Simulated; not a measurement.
**AlF3 (singlet): correlated methods under varied settings at a displaced geometry (v2)**

What do other methods and options give for AlF3 (singlet) at this geometry, and how long do they take?

Computed with an electronic-structure code, Gaussian basis. Level: the settings change from run to run.

9 further runs of the same task are left out: 5 that didn't finish, 4 set aside as unsound or not needed.

## 1. What is computed

The geometry is a PBE0/def2-TZVP stationary point (not a proven minimum) with its atoms shifted at random (size 0.100 Å).

4 atoms, charge 0, spin multiplicity 1.

Atoms are counted from 1 here; the program's logs count them from 0.

Bond lengths: Al1–F2 1.464 Å, Al1–F3 1.655 Å, Al1–F4 1.701 Å. Angles: F2–Al1–F3 122.7°, F2–Al1–F4 119.2°, F3–Al1–F4 118.1°.

## 2. BCCD(T) on RHF/cc-pVDZ

in.yaml reads:

```yaml
crystal:
  periodic: [false, false, false]
  atoms:
    - {symbol: Al, position_ang: [0.058430, 0.021491, -0.008288]}
    - {symbol: F, position_ang: [1.522554, 0.042567, 0.003172]}
    - {symbol: F, position_ang: [-0.855323, 1.401842, -0.007408]}
    - {symbol: F, position_ang: [-0.750214, -1.474931, 0.016006]}
basis:
  gaussian: {orbitals: cc-pVDZ}
magnetization: {spin_polarized: false}
correlation: {method: bccd_t, electrons: valence}
scf: {lower_state_search: off}
output: {forces: true}
```

Run with:

```sh
dft run in.yaml --threads 1 --pin off --events-out ev --progress --plain --max-ram 2393MiB
```

Standard output, shortened:

```text
Functional definition: HF
  name "HF"
  cite "Fock, Z. Phys. 61, 126 (1930) doi:10.1007/BF01340294"
  parent pbe
[...]
566 factors; integrals over basis functions are off by at most 3.4e-4 eV
[...]
mean field -14705.68423812 eV, -540.4239278802 hartree, gradient 1.8e-6 eV, S^2 0.000000; 0 other end points of the search recorded, 0 dependent functions left out
8 core orbitals not correlated: weight in the atoms' cores, before any rotation towards them, 0.999 or more for the frozen orbitals, at most 0.000 for the correlated occupied ones
reference -14705.68423812 eV, -540.4239278802 hartree; 12, 12 occupied and 40, 40 virtual orbitals, 566 factors
second order -16.84530983 eV of doubles, -0.00000000 eV of singles
cycle   1  -16.52390852 eV  change    3.2e-1 eV  update   9.4e-2
[...]
cycle   9  -16.88638491 eV  change    1.1e-5 eV  update   7.1e-6
perturbative correction -0.28469155 eV, -0.0104622214 hartree
[...]
Total energy: -14722.85531458 eV, -541.0549533010 hartree
Atom 0 at     0.058430     0.021491    -0.008288 Å, force   -11.065905    -1.447485    -0.001066 eV/Å
Atom 1 at     1.522554     0.042567     0.003172 Å, force    11.255196     0.256898     0.058191 eV/Å
Atom 2 at    -0.855323     1.401842    -0.007408 Å, force    -0.411326     0.724854    -0.024963 eV/Å
Atom 3 at    -0.750214    -1.474931     0.016006 Å, force     0.222035     0.465734    -0.032162 eV/Å
Dipole moment:     0.138755     0.057435    -0.020668 e Å
Checks for a lower state left out: starts, cluster_reference, orbital_swaps, neighbouring_geometries, increment
```

Wall time 7 s (1 thread of Arm Neoverse V1, shared host).

From the report: correlation -17.1711 eV; largest double amplitude 0.03.

## 3. CCSDTQ on RHF/STO-3G

in.yaml, as its differences from that of step 2:

```diff
@@ -8,6 +8,5 @@
 basis:
-  gaussian: {orbitals: cc-pVDZ}
+  gaussian: {orbitals: STO-3G}
 magnetization: {spin_polarized: false}
-correlation: {method: bccd_t, electrons: valence}
-scf: {lower_state_search: off}
-output: {forces: true}
+hamiltonian: {pseudopotentials: {relativity: scalar}}
+correlation: {method: ccsdtq, electrons: outside_noble_gas}
```

The command is unchanged.

Standard output, shortened:

```text
Functional definition: HF
  name "HF"
  cite "Fock, Z. Phys. 61, 126 (1930) doi:10.1007/BF01340294"
  parent pbe
[...]
435 factors; integrals over basis functions are off by at most 3.2e-8 eV
[...]
mean field -14524.18467204 eV, -533.7539418514 hartree, gradient 6.7e-7 eV, S^2 0.000000; 0 other end points of the search recorded, 0 dependent functions left out
8 core orbitals not correlated: weight in the atoms' cores, before any rotation towards them, 1.000 or more for the frozen orbitals, at most 0.000 for the correlated occupied ones
reference -14524.18467204 eV, -533.7539418514 hartree; 12, 12 occupied and 4, 4 virtual orbitals, 435 factors
second order -1.89354948 eV of doubles, -0.00000000 eV of singles
cycle   1  -1.98021991 eV  change   -8.7e-2 eV  update   9.7e-2
[...]
cycle  17  -2.42897400 eV  change    3.9e-7 eV  update   6.4e-7
Total energy: -14526.61364604 eV, -533.8432049994 hartree
Relativity: scalar
```

Run time: 12 s. Hardware: 1 thread of Arm Neoverse V1, shared host.

From the report: correlation -2.4290 eV; T1 0.014; largest double amplitude 0.06.

## 4. MP2 on RHF/6-31G*

in.yaml, as its differences from that of step 3:

```diff
@@ -8,5 +8,7 @@
 basis:
-  gaussian: {orbitals: STO-3G}
+  gaussian: {orbitals: "6-31G*"}
 magnetization: {spin_polarized: false}
 hamiltonian: {pseudopotentials: {relativity: scalar}}
-correlation: {method: ccsdtq, electrons: outside_noble_gas}
+correlation: {method: mp2, electrons: valence}
+accuracy: high
+output: {forces: true}
```

Launched as before.

Standard output, shortened:

```text
Functional definition: HF
  name "HF"
  cite "Fock, Z. Phys. 61, 126 (1930) doi:10.1007/BF01340294"
  parent pbe
[...]
1197 factors; integrals over basis functions are off by at most 3.9e-9 eV
[...]
mean field -14723.03868519 eV, -541.0616920465 hartree, gradient 1.9e-8 eV, S^2 0.000000; 0 other end points of the search recorded, 0 dependent functions left out
8 core orbitals not correlated: weight in the atoms' cores, before any rotation towards them, 0.999 or more for the frozen orbitals, at most 0.000 for the correlated occupied ones
reference -14723.03868519 eV, -541.0616920465 hartree; 12, 12 occupied and 44, 44 virtual orbitals, 1197 factors
second order -15.51056100 eV of doubles, -0.00000000 eV of singles
[...]
Total energy: -14738.54924618 eV, -541.6316946498 hartree
Relativity: scalar
Atom 0 at     0.058430     0.021491    -0.008288 Å, force   -10.748293    -1.383793     0.026950 eV/Å
Atom 1 at     1.522554     0.042567     0.003172 Å, force     9.839426     0.240581     0.046372 eV/Å
Atom 2 at    -0.855323     1.401842    -0.007408 Å, force     0.210779    -0.246430    -0.025862 eV/Å
Atom 3 at    -0.750214    -1.474931     0.016006 Å, force     0.698088     1.389642    -0.047461 eV/Å
Dipole moment:     0.167485     0.061439    -0.020477 e Å
```

Wall time 3 s (1 thread of Arm Neoverse V1, shared host).

## 5. The runs in one table

Where basis and cores are those of an earlier RCCSDT(Q)/cc-pVDZ run (-14722.8983 eV), and the state is the same kind, the miss against it is given.

| level | correlated | functions | energy (eV) | from RCCSDT(Q) (meV) | time |
| --- | --- | --- | --- | --- | --- |
| BCCD(T) on RHF/cc-pVDZ | valence | 60 | -14722.8553 | 43.0 | 7 s |
| CCSDTQ on RHF/STO-3G (relativity set) | outside noble gas | 24 | -14526.6136 |  | 12 s |
| MP2 on RHF/6-31G* (relativity set) | valence | 64 | -14738.5492 |  | 3 s |

## 6. Results

| quantity | value |
| --- | --- |
| runs | 3 |
| quickest | MP2 on RHF/6-31G* (relativity set), 3 s |
| slowest | CCSDTQ on RHF/STO-3G (relativity set), 12 s |

What this shows: Total energies in different bases, with other cores or another treatment of relativity can't be set against each other. CCSDTQ on RHF/STO-3G (relativity set) took 4 times as long as MP2 on RHF/6-31G* (relativity set); the jobs differ in more than the method.
